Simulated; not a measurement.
# Cd: substituted relatives

Aim: put other elements on the sites of Cd (Cd → Sr; Cd → Fe), relax each crystal within the symmetry of the start, and see how size, gap and stability follow.

Computed with an electronic-structure code (DFT PBE, scalar-relativistic, plane waves, PAW, unless a step's input says otherwise).

1 further run of the same task is left out (set aside as unsound or not needed).

## 1. The starting structure

Symmetry: P6_3/mmc, No. 194, hexagonal system. Conventional cell: a = 3.032 Å, b = 3.032 Å, c = 11.539 Å, α = 90.00°, β = 90.00°, γ = 120.00°. Cd (site symmetry -3m) is surrounded by 12 Cd at 3.03 to 3.37 Å. Around Cd (site symmetry -6m2) lie 12 Cd at 3.03 to 3.37 Å.

As a file:

```
Cd
1.0
     3.03202    0.00000    0.00000
    -1.51601    2.62581    0.00000
     0.00000    0.00000   11.53930
Cd
4
Direct
  0.00000 0.00000 0.00000
  0.33333 0.66667 0.25000
  0.00000 0.00000 0.50000
  0.66667 0.33333 0.75000
```

It goes back to an entry of the Materials Project, which need not be the stable form.

It is the result of an earlier relaxation at this level (volume 22.97 Å³/atom; gap on the mesh: none (metal)).

## 2. The substitution Cd → Sr

Sr starts from the relaxed positions of Cd, with all lengths scaled by 1.235, a guess from tabulated radii.

## 3. Probe: one point at the start (Sr)

Contents of input.yaml:

```yaml
crystal:
  lattice:
    - [3.7442161981, 0.0, 0.0]
    - [-1.8721080991, 3.2425863449, 0.0]
    - [0.0, 0.0, 14.2497823825]
  atoms:
    - { symbol: Sr, position: [0.0, 0.0, 0.0] }
    - { symbol: Sr, position: [0.3333333333, 0.6666666667, 0.25] }
    - { symbol: Sr, position: [0.0, 0.0, 0.5] }
    - { symbol: Sr, position: [0.6666666667, 0.3333333333, 0.75] }
basis:
  ecutwfc: 420
kpoints:
  mp_grid: { grid: [6, 6, 2] }
hamiltonian:
  xc: pbe
scf:
  occupations: { method: gaussian, width: 0.1 }
output:
  forces: true
  stress: true
  eigenvalues: true
```

Started as:

```bash
$ dft run input.yaml --threads 1 --pin off --max-ram 2560MiB --backend cpu --events-out ev --progress --plain --runs-dir out
```

The program printed (excerpt; [...] marks lines left out):

```text
Warning: RAYON_NUM_THREADS=1 ignored (pool sized by the plan → 1); use --threads N
[...]
Pseudopotentials: kind: paw
Pseudopotential: Sr, paw, valence charge 10, recommended cutoff 420 eV (normal), Sr.paw
Functional definition: PBE
[...]
Crystal: 4 atoms, lattice volume = 173.006 Å³
Basis set: ecut = 420 eV, 3407 PW (Γ), exchange–correlation on 54×54×192 points (8 copies of the dense FFT grid, shifted against one another)
Bands: 24, of which v1, the nominal top of the filled ones, is band 20 counted from 1 (19 counted from 0)
Symmetry: 24 space group operations
Space group: P63/mmc (ITA 194), of the structure as read, at distance tolerance 5.6e-5 Å
k-points: 14 of 72
[...]
SCF converged after 6 iterations
Free energy (F): -14176.071495 eV
[...]
E sigma→0 (E₀):  -14176.061630 eV
Entropy (-TS):   -0.019730 eV (-4.933 meV/atom)
Fermi energy:    6.897424 eV
[...]
--- Forces (eV/Å), atoms counted from 1 ---
  atom   1  Sr    -0.00000000    -0.00000000     0.00000000
  atom   2  Sr    -0.00000000     0.00000000     0.00000000
  atom   3  Sr    -0.00000000     0.00000000     0.00000000
  atom   4  Sr     0.00000000    -0.00000000     0.00000000
[...]
--- Stress (GPa, compression-positive) ---
        6.293198      -0.000000       0.000000
       -0.000000       6.293198       0.000000
        0.000000       0.000000       0.517715
  P = ⅓ Tr σ = 4.3680 GPa (43.680 kbar)
--- Band table (eV; the first three rows and the last of 14) ---
[... band rows left out ...]
[...]
```

Run time: 3 s. Hardware: 1 thread of Arm Neoverse V2, shared host; peak memory 0.42 GiB.

Read-out: pressure 4.4 GPa, largest force 0.00 eV/Å, gap on this mesh none (metal). By this gap the next run takes a mesh of 12×12×4.

## 4. Relaxing cell and atoms (Sr)

input.yaml, as its differences from that of step 3:

```diff
@@ -13,3 +13,3 @@
 kpoints:
-  mp_grid: { grid: [6, 6, 2] }
+  mp_grid: { grid: [12, 12, 4] }
 hamiltonian:
@@ -22 +22,6 @@
   eigenvalues: true
+relax:
+  adjacent_minimum: "off"
+  f_tol: 0.01
+  max_steps: 60
+  cell: { stress_tol: 0.1 }
```

Started as:

```bash
$ dft run input.yaml --threads 1 --pin off --max-ram 2560MiB --backend cpu --events-out ev --progress --plain --runs-dir out
```

The program printed:

```text
Warning: RAYON_NUM_THREADS=1 ignored (pool sized by the plan → 1); use --threads N
Engine: dft, aarch64-unknown-linux-gnu
Pseudopotentials: kind: paw
Pseudopotential: Sr, paw, valence charge 10, recommended cutoff 420 eV (normal), Sr.paw
Functional definition: PBE
  parameter kappa = 0.804
  parameter beta = 0.06672455060314922
  exchange = pbe_x(kappa = kappa, mu = beta*pi^2/3)
  correlation = pbe_c(beta = beta)
Crystal: 4 atoms, lattice volume = 173.006 Å³
Basis set: ecut = 420 eV, 3407 PW (Γ), exchange–correlation on 54×54×192 points (8 copies of the dense FFT grid, shifted against one another)
Bands: 24, of which v1, the nominal top of the filled ones, is band 20 counted from 1 (19 counted from 0)
Symmetry: 24 space group operations
Space group: P63/mmc (ITA 194), of the structure as read, at distance tolerance 5.6e-5 Å
k-points: 57 of 576
Non-local potential: Sr, projectors of the file, l = 0: 3, l = 1: 2, l = 2: 2
PAW form: soft (Blöchl's): semilocal exchange-correlation on the pseudo side does not see the compensation charge
PAW one-centre angular grid: Sr, 110 points (default); XC on 64 Gauss nodes
Initial density: superposition of atomic densities (neutral atoms: chi_scale 0, normalization atom), corrected by the library's trained network
Initial wavefunctions: pseudopotential atomic-orbital guess
Functional: x = pbe(κ = 0.804, μ = 0.2195149727645171), c = pbe(β = 0.06672455060314922)
SCF iter   1: F=—  HF=-14176.048587 eV  |F-HF|=—  |Δ(HF+E_count)|=         —  Δρ=2.07e-3  dr2=1.44e-2  ethr=1.77e-3  ⟨swp⟩=8.1  Hψ=7064  notcnv=0
preconditioner: auto → Kerker (q_TF=auto, 2.137 Å⁻¹)  [metal: Δε(μ)=0.009 eV  Ē_g=1.878 eV  σ=0.100 eV  W_gap=0.05  n_scr=38 (ndim 8)  ℏωp=8.0 eV  f_vac=0.000  D(μ)=4.35/eV (n_scr^D=38)]
SCF iter   2: F=—  HF=-14176.048814 eV  |F-HF|=—  |Δ(HF+E_count)|=   2.27e-4  Δρ=1.28e-3  dr2=5.90e-3  ethr=3.60e-5  ⟨swp⟩=2.2  Hψ=2611  notcnv=0
SCF iter   3: F=—  HF=-14176.048576 eV  |F-HF|=—  |Δ(HF+E_count)|=   2.38e-4  Δρ=3.67e-4  dr2=2.96e-4  ethr=1.48e-5  ⟨swp⟩=2.1  Hψ=1801  notcnv=0
SCF iter   4: F=—  HF=-14176.048520 eV  |F-HF|=—  |Δ(HF+E_count)|=   5.66e-5  Δρ=1.15e-4  dr2=1.37e-5  ethr=7.39e-7  ⟨swp⟩=1.8  Hψ=1517  notcnv=0
SCF iter   5: F=—  HF=-14176.048513 eV  |F-HF|=—  |Δ(HF+E_count)|=   6.98e-6  Δρ=1.87e-5  dr2=9.14e-7  ethr=3.43e-8  ⟨swp⟩=2.9  Hψ=2430  notcnv=0
SCF iter   6: F=-14176.048513 eV  HF=-14176.048513 eV  |F-HF|=7.99e-9  |Δ(HF+E_count)|=   1.82e-7  Δρ=7.30e-6  dr2=6.43e-8  ethr=2.50e-10  ⟨swp⟩=8.6  Hψ=7717  notcnv=0
SCF 1 converged in 6 iterations: F = -14176.048513 eV  dr2 = 6.43e-8
relax step   1: F+E_penalty+E_count = -14176.04851271 eV  Δ(F+E_penalty+E_count) = +0.000e0 eV  max|allowed force component| = 4.510e-17 eV/Å  Δτ_max = 0.0000 Å  P = +4.435 GPa  Ω = 173.006 Å³  (6 SCF iters, dr2 threshold 1.00e-7 eV, accepted)
Crystal: 4 atoms, lattice volume = 189.046 Å³
Basis set: ecut = 420 eV, 3731 PW (Γ), exchange–correlation on 54×54×192 points (8 copies of the dense FFT grid, shifted against one another)
Initial density: handed on by an earlier stage of this run
Initial wavefunctions: those handed on with the density
iter 1 solved again at ethr=6.98e-6 eV; its pass at ethr=3.10e-3 eV (dr2=2.79e-3 eV) is discarded
SCF iter   1: F=—  HF=-14176.579563 eV  |F-HF|=—  |Δ(HF+E_count)|=         —  Δρ=1.49e-3  dr2=3.25e-3  ethr=6.98e-6  ⟨swp⟩=2.9  Hψ=10531  notcnv=0
preconditioner: auto → Kerker (q_TF=auto, 2.106 Å⁻¹)  [metal: Δε(μ)=0.032 eV  Ē_g=1.867 eV  σ=0.100 eV  W_gap=0.18  n_scr=38 (ndim 8)  ℏωp=7.6 eV  f_vac=0.000  D(μ)=4.12/eV (n_scr^D=26)]
SCF iter   2: F=—  HF=-14176.579464 eV  |F-HF|=—  |Δ(HF+E_count)|=   9.90e-5  Δρ=8.30e-4  dr2=1.06e-3  ethr=6.98e-6  ⟨swp⟩=1.0  Hψ=1382  notcnv=0
SCF iter   3: F=—  HF=-14176.579564 eV  |F-HF|=—  |Δ(HF+E_count)|=   9.96e-5  Δρ=1.21e-4  dr2=3.32e-5  ethr=2.66e-6  ⟨swp⟩=2.9  Hψ=2585  notcnv=0
SCF iter   4: F=—  HF=-14176.579564 eV  |F-HF|=—  |Δ(HF+E_count)|=   5.34e-8  Δρ=2.66e-5  dr2=2.40e-6  ethr=8.31e-8  ⟨swp⟩=2.0  Hψ=1681  notcnv=0
SCF iter   5: F=-14176.579564 eV  HF=-14176.579564 eV  |F-HF|=1.29e-8  |Δ(HF+E_count)|=   3.55e-8  Δρ=7.65e-6  dr2=1.04e-7  ethr=1.00e-9  ⟨swp⟩=7.5  Hψ=6908  notcnv=0
SCF 2 converged in 5 iterations: F = -14176.579564 eV  dr2 = 1.04e-7
relax step   2: F+E_penalty+E_count = -14176.57956393 eV  Δ(F+E_penalty+E_count) = -5.311e-1 eV  max|allowed force component| = 3.816e-17 eV/Å  Δτ_max = 0.0000 Å  P = +2.368 GPa  Ω = 189.046 Å³  energy of the carried Pulay correction = -2.865e-4 eV  (5 SCF iters, dr2 threshold 4.00e-7 eV, accepted)
Crystal: 4 atoms, lattice volume = 207.511 Å³
Basis set: ecut = 420 eV, 4031 PW (Γ), exchange–correlation on 54×54×192 points (8 copies of the dense FFT grid, shifted against one another)
iter 1 solved again at ethr=7.08e-6 eV; its pass at ethr=3.10e-3 eV (dr2=2.83e-3 eV) is discarded
SCF iter   1: F=—  HF=-14176.830094 eV  |F-HF|=—  |Δ(HF+E_count)|=         —  Δρ=1.30e-3  dr2=2.95e-3  ethr=7.08e-6  ⟨swp⟩=3.1  Hψ=10299  notcnv=0
preconditioner: auto → Kerker (q_TF=auto, 2.074 Å⁻¹)  [metal: Δε(μ)=0.008 eV  Ē_g=1.829 eV  σ=0.100 eV  W_gap=0.04  n_scr=38 (ndim 8)  ℏωp=7.3 eV  f_vac=0.000  D(μ)=4.82/eV (n_scr^D=38)]
SCF iter   2: F=—  HF=-14176.830483 eV  |F-HF|=—  |Δ(HF+E_count)|=   3.89e-4  Δρ=7.91e-4  dr2=1.31e-3  ethr=7.08e-6  ⟨swp⟩=1.0  Hψ=1368  notcnv=0
SCF iter   3: F=—  HF=-14176.830896 eV  |F-HF|=—  |Δ(HF+E_count)|=   4.12e-4  Δρ=1.51e-4  dr2=9.49e-5  ethr=3.28e-6  ⟨swp⟩=2.8  Hψ=2159  notcnv=0
SCF iter   4: F=—  HF=-14176.830906 eV  |F-HF|=—  |Δ(HF+E_count)|=   1.00e-5  Δρ=2.95e-5  dr2=2.64e-6  ethr=2.37e-7  ⟨swp⟩=1.4  Hψ=1503  notcnv=0
SCF iter   5: F=-14176.830906 eV  HF=-14176.830906 eV  |F-HF|=2.34e-8  |Δ(HF+E_count)|=   2.62e-7  Δρ=6.23e-6  dr2=1.05e-7  ethr=1.00e-9  ⟨swp⟩=8.2  Hψ=7278  notcnv=0
SCF 3 converged in 5 iterations: F = -14176.830906 eV  dr2 = 1.05e-7
relax step   3: F+E_penalty+E_count = -14176.83090599 eV  Δ(F+E_penalty+E_count) = -2.513e-1 eV  max|allowed force component| = 3.816e-17 eV/Å  Δτ_max = 0.0000 Å  P = +0.781 GPa  Ω = 207.511 Å³  energy of the carried Pulay correction = -5.859e-4 eV  (5 SCF iters, dr2 threshold 4.00e-7 eV, accepted)
Crystal: 4 atoms, lattice volume = 217.781 Å³
Basis set: ecut = 420 eV, 4241 PW (Γ), exchange–correlation on 54×54×192 points (8 copies of the dense FFT grid, shifted against one another)
iter 1 solved again at ethr=2.63e-6 eV; its pass at ethr=3.10e-3 eV (dr2=1.05e-3 eV) is discarded
SCF iter   1: F=—  HF=-14176.882578 eV  |F-HF|=—  |Δ(HF+E_count)|=         —  Δρ=6.84e-4  dr2=9.64e-4  ethr=2.63e-6  ⟨swp⟩=3.8  Hψ=10747  notcnv=0
preconditioner: auto → Kerker (q_TF=auto, 2.057 Å⁻¹)  [metal: Δε(μ)=0.019 eV  Ē_g=1.823 eV  σ=0.100 eV  W_gap=0.10  n_scr=38 (ndim 8)  ℏωp=7.1 eV  f_vac=0.000  D(μ)=4.86/eV (n_scr^D=38)]
SCF iter   2: F=—  HF=-14176.882749 eV  |F-HF|=—  |Δ(HF+E_count)|=   1.71e-4  Δρ=4.41e-4  dr2=4.84e-4  ethr=2.41e-6  ⟨swp⟩=1.0  Hψ=1368  notcnv=0
SCF iter   3: F=—  HF=-14176.882913 eV  |F-HF|=—  |Δ(HF+E_count)|=   1.64e-4  Δρ=7.94e-5  dr2=2.66e-5  ethr=1.21e-6  ⟨swp⟩=2.0  Hψ=1479  notcnv=0
SCF iter   4: F=—  HF=-14176.882904 eV  |F-HF|=—  |Δ(HF+E_count)|=   9.21e-6  Δρ=1.72e-5  dr2=8.54e-7  ethr=6.65e-8  ⟨swp⟩=2.5  Hψ=2142  notcnv=0
SCF iter   5: F=-14176.882904 eV  HF=-14176.882904 eV  |F-HF|=4.81e-9  |Δ(HF+E_count)|=   1.13e-7  Δρ=3.85e-6  dr2=4.50e-8  ethr=1.00e-9  ⟨swp⟩=7.0  Hψ=6952  notcnv=0
SCF 4 converged in 5 iterations: F = -14176.882904 eV  dr2 = 4.50e-8
relax step   4: F+E_penalty+E_count = -14176.88290429 eV  Δ(F+E_penalty+E_count) = -5.200e-2 eV  max|allowed force component| = 9.021e-17 eV/Å  Δτ_max = 0.0000 Å  P = +0.127 GPa  Ω = 217.781 Å³  energy of the carried Pulay correction = -7.412e-4 eV  (5 SCF iters, dr2 threshold 4.00e-7 eV, accepted)
Crystal: 4 atoms, lattice volume = 220.186 Å³
Basis set: ecut = 420 eV, 4301 PW (Γ), exchange–correlation on 54×54×192 points (8 copies of the dense FFT grid, shifted against one another)
iter 1 solved again at ethr=4.41e-7 eV; its pass at ethr=3.10e-3 eV (dr2=1.76e-4 eV) is discarded
SCF iter   1: F=—  HF=-14176.887702 eV  |F-HF|=—  |Δ(HF+E_count)|=         —  Δρ=2.87e-4  dr2=1.59e-4  ethr=4.41e-7  ⟨swp⟩=3.9  Hψ=10181  notcnv=0
preconditioner: auto → Kerker (q_TF=auto, 2.053 Å⁻¹)  [metal: Δε(μ)=0.000 eV  Ē_g=1.818 eV  σ=0.100 eV  W_gap=0.00  n_scr=38 (ndim 8)  ℏωp=7.1 eV  f_vac=0.000  D(μ)=4.97/eV (n_scr^D=38)]
SCF iter   2: F=—  HF=-14176.887726 eV  |F-HF|=—  |Δ(HF+E_count)|=   2.46e-5  Δρ=1.90e-4  dr2=8.54e-5  ethr=3.98e-7  ⟨swp⟩=1.0  Hψ=1368  notcnv=0
SCF iter   3: F=—  HF=-14176.887768 eV  |F-HF|=—  |Δ(HF+E_count)|=   4.15e-5  Δρ=3.56e-5  dr2=6.61e-6  ethr=2.14e-7  ⟨swp⟩=2.0  Hψ=1583  notcnv=0
SCF iter   4: F=-14176.887767 eV  HF=-14176.887767 eV  |F-HF|=4.68e-9  |Δ(HF+E_count)|=   7.40e-7  Δρ=6.20e-6  dr2=7.22e-8  ethr=4.77e-10  ⟨swp⟩=5.4  Hψ=6928  notcnv=0
SCF 5 converged in 4 iterations: F = -14176.887767 eV  dr2 = 7.22e-8
relax step   5: F+E_penalty+E_count = -14176.88776714 eV  Δ(F+E_penalty+E_count) = -4.863e-3 eV  max|allowed force component| = 1.272e-16 eV/Å  Δτ_max = 0.0000 Å  P = -0.011 GPa  Ω = 220.186 Å³  energy of the carried Pulay correction = -7.775e-4 eV  (4 SCF iters, dr2 threshold 1.91e-7 eV, accepted)
Basis set: ecut = 420 eV, 4301 PW (Γ), exchange–correlation on 60×60×192 points (8 copies of the dense FFT grid, shifted against one another)
Initial wavefunctions: pseudopotential atomic-orbital guess (no wavefunctions were taken with the density)
iter 1 solved again at ethr=1.81e-7 eV; its pass at ethr=3.10e-3 eV (dr2=7.25e-5 eV) is discarded
SCF iter   1: F=—  HF=-14176.889802 eV  |F-HF|=—  |Δ(HF+E_count)|=         —  Δρ=8.81e-5  dr2=2.20e-6  ethr=1.81e-7  ⟨swp⟩=4.8  Hψ=12503  notcnv=0
preconditioner: auto → Kerker (q_TF=auto, 2.053 Å⁻¹)  [metal: Δε(μ)=0.006 eV  Ē_g=1.820 eV  σ=0.100 eV  W_gap=0.03  n_scr=38 (ndim 8)  ℏωp=7.1 eV  f_vac=0.000  D(μ)=4.97/eV (n_scr^D=38)]
SCF iter   2: F=—  HF=-14176.889538 eV  |F-HF|=—  |Δ(HF+E_count)|=   2.64e-4  Δρ=4.66e-5  dr2=6.44e-7  ethr=5.51e-9  ⟨swp⟩=2.7  Hψ=2536  notcnv=0
SCF iter   3: F=—  HF=-14176.889542 eV  |F-HF|=—  |Δ(HF+E_count)|=   3.98e-6  Δρ=1.92e-6  dr2=1.18e-8  ethr=1.61e-9  ⟨swp⟩=2.0  Hψ=2510  notcnv=0
SCF iter   4: F=—  HF=-14176.889542 eV  |F-HF|=—  |Δ(HF+E_count)|=   1.45e-9  Δρ=5.40e-7  dr2=1.22e-9  ethr=2.94e-11  ⟨swp⟩=2.9  Hψ=2758  notcnv=0
SCF iter   5: F=-14176.889542 eV  HF=-14176.889542 eV  |F-HF|=3.64e-12  |Δ(HF+E_count)|=  1.46e-11  Δρ=9.67e-8  dr2=3.12e-11  ethr=1.00e-12  ⟨swp⟩=5.8  Hψ=5608  notcnv=0
SCF 6 converged in 5 iterations: F = -14176.889542 eV  dr2 = 3.12e-11
relax step   6: F+E_penalty+E_count = -14176.88954231 eV  Δ(F+E_penalty+E_count) = -1.775e-3 eV  max|allowed force component| = 1.006e-16 eV/Å  Δτ_max = 0.0000 Å  P = -0.004 GPa  Ω = 220.186 Å³  stress off target by 9.85e-3 GPa  SCF on the basis re-selected at this cell (its energy is not comparable with the rows above)  (5 SCF iters)
basis re-selected at this cell: Δ(F+E_penalty+E_count) = -1.775e-3 eV, ΔP = +0.007 GPa vs the last step (what re-selecting the basis moved, of the pressure what is left beyond the Pulay correction that the steps carried, after the strain that the cell walked since its last selection, with what the two solves' SCF thresholds leave and, on support functions, any second-order correction that the steps lacked; it is no measure of the basis error at this ecutwfc). The dense FFT grid was sized anew with the basis: this SCF ran on 30×30×96 points, the steps before it on 27×27×96, so part of this shift can come from that change (see relax.cell in the input reference). This SCF's stress stands 9.85e-3 GPa from its target on what of the cell is left free (relax.cell.stress_tol is 1.00e-1 GPa) and its largest allowed force component is 1.01e-16 eV/Å (relax.f_tol is 1.00e-2 eV/Å): within both
SCF converged after 5 iterations
Free energy (F): -14176.889542 eV
Harris-Foulkes:  -14176.889542 eV  (|F-HF|=3.64e-12)
Internal energy: -14176.864708 eV  (E = F + TS)
E sigma→0 (E₀):  -14176.877125 eV
Entropy (-TS):   -0.024835 eV (-6.209 meV/atom)
Fermi energy:    5.082443 eV
--- Per-component energies (eV) ---
  E_band       = -545.336747
  E_kinetic    = 965.728823
  E_local      = -3084.674201  (includes V_loc(G=0)·N_el)
  E_nonlocal   = 811.480429
  E_hartree    = 780.993736
  E_xc         = -684.923012
  E_vxc        = -637.008446  (∫ρ·V_xc dr)
  E_paw        = -10778.871899  (= ΣΔE_a)
  E_vpaw       = -162.850824  (= ΣTr[D̂ρ^β])
  E_aug_tail   = -0.000005  (compensation charges beyond the density's cutoff)
  E_ewald      = -2186.598579
  E_smearing   = -0.024835  (= −TS)
  E_closure    = -0.000000  (closes the sum)
  Σ components = -14176.889542   (vs F -14176.889542, Δ=0.00e0)
--- Forces (eV/Å), atoms counted from 1 ---
  atom   1  Sr    -0.00000000     0.00000000    -0.00000000
  atom   2  Sr     0.00000000     0.00000000     0.00000000
  atom   3  Sr    -0.00000000     0.00000000     0.00000000
  atom   4  Sr    -0.00000000    -0.00000000     0.00000000
  max |Σ_I F_I| component: 4.63e-18 eV/Å
--- Stress (GPa, compression-positive) ---
       -0.001227      -0.000000       0.000000
       -0.000000      -0.001227       0.000000
        0.000000       0.000000      -0.009846
  P = ⅓ Tr σ = -0.0041 GPa (-0.041 kbar)
--- Band table (eV; the first three rows and the last of 57) ---
  k-point 0: bands = ["-31.5227", "-31.5171", "-31.5145", "-31.5089", "-13.6045", "-13.5115", "-13.5069", "-13.4394", "-13.4394", "-13.4268", "-13.4268", "-13.4258", "-13.4258", "-13.4131", "-13.4131", "-13.4109", "1.4194", "2.3531", "2.3553", "3.9312", "5.1073", "6.3130", "6.3331", "7.2849"]
  k-point 1: bands = ["-31.5222", "-31.5187", "-31.5129", "-31.5094", "-13.5974", "-13.5461", "-13.4718", "-13.4384", "-13.4384", "-13.4314", "-13.4314", "-13.4212", "-13.4212", "-13.4184", "-13.4141", "-13.4141", "1.4820", "1.9633", "2.8123", "3.7272", "5.2664", "5.9482", "6.6965", "7.2846"]
  k-point 2: bands = ["-31.5208", "-31.5208", "-31.5108", "-31.5108", "-13.5769", "-13.5769", "-13.4400", "-13.4400", "-13.4356", "-13.4356", "-13.4356", "-13.4356", "-13.4170", "-13.4170", "-13.4170", "-13.4170", "1.6667", "1.6667", "3.2953", "3.2953", "5.5876", "5.5876", "7.0357", "7.0357"]
  k-point 56: bands = ["-31.5065", "-31.5065", "-31.5039", "-31.5039", "-13.5632", "-13.5632", "-13.5539", "-13.5539", "-13.5313", "-13.5313", "-13.5233", "-13.5233", "-13.4627", "-13.4627", "-13.4612", "-13.4612", "4.9750", "4.9750", "4.9780", "4.9780", "5.0331", "5.0331", "5.4144", "5.4144"]
--- Relaxed structure (5 steps of the walk, 5 accepted, 1 SCFs on fresh bases) ---
  F+E_penalty+E_count = -14176.88954231 eV   max|allowed force component| = 1.006e-16 eV/Å   (the final SCF, on the basis selected at the relaxed cell)
  cell:  # Å, volume = 220.1859 Å³
    - [4.264131175282596, 3.287589856794783e-11, 0.0]
    - [-2.1320655876697696, 3.6928459228474857, 0.0]
    - [0.0, 0.0, 13.982916645735806]
  atoms:
    - { symbol: Sr, position: [-7.44212691683528e-35, -1.8313418252118033e-34, 4.223595080021295e-36] }
    - { symbol: Sr, position: [0.3333333333333332, 0.6666666666666666, 0.24999999999999997] }
    - { symbol: Sr, position: [-6.840560671469855e-35, 3.4647007504741434e-35, 0.49999999999999994] }
    - { symbol: Sr, position: [0.6666666666666666, 0.33333333333333337, 0.7499999999999999] }
```

Wall time 75 s (1 thread of Arm Neoverse V2, shared host); peak memory 0.61 GiB.

The steps of the relaxation:

```
step  energy from step 1 (eV/cell)  largest force component (eV/Å)  pressure (GPa)  volume (Å³)
   1                        0.0000                          0.0000            4.43       173.01
   2                       -0.5311                          0.0000            2.37       189.05
   3                       -0.7824                          0.0000            0.78       207.51
   4                       -0.8344                          0.0000            0.13       217.78
   5                       -0.8393                          0.0000           -0.01       220.19
   6                       -0.8410                          0.0000            0.00       220.19
```

Step 1 is the start. Step 6 repeats the geometry before it on a plane-wave basis chosen anew for that cell, so its energy need not be comparable with the rows above.

|  | before | after | change |
| --- | --- | --- | --- |
| a (Å) | 3.744 | 4.264 | +13.9 % |
| b (Å) | 3.744 | 4.264 | +13.9 % |
| c (Å) | 14.250 | 13.983 | -1.9 % |
| volume (Å³/atom) | 43.25 | 55.05 | +27.3 % |
| shortest distance (Å) | 3.744 | 4.264 | +13.9 % |
| space group (0.01 Å) | P6_3/mmc | P6_3/mmc | same |

The run keeps the 24 symmetry operations of the start, so it could not have lowered the symmetry.

(Part 1 of 3 ends here.)
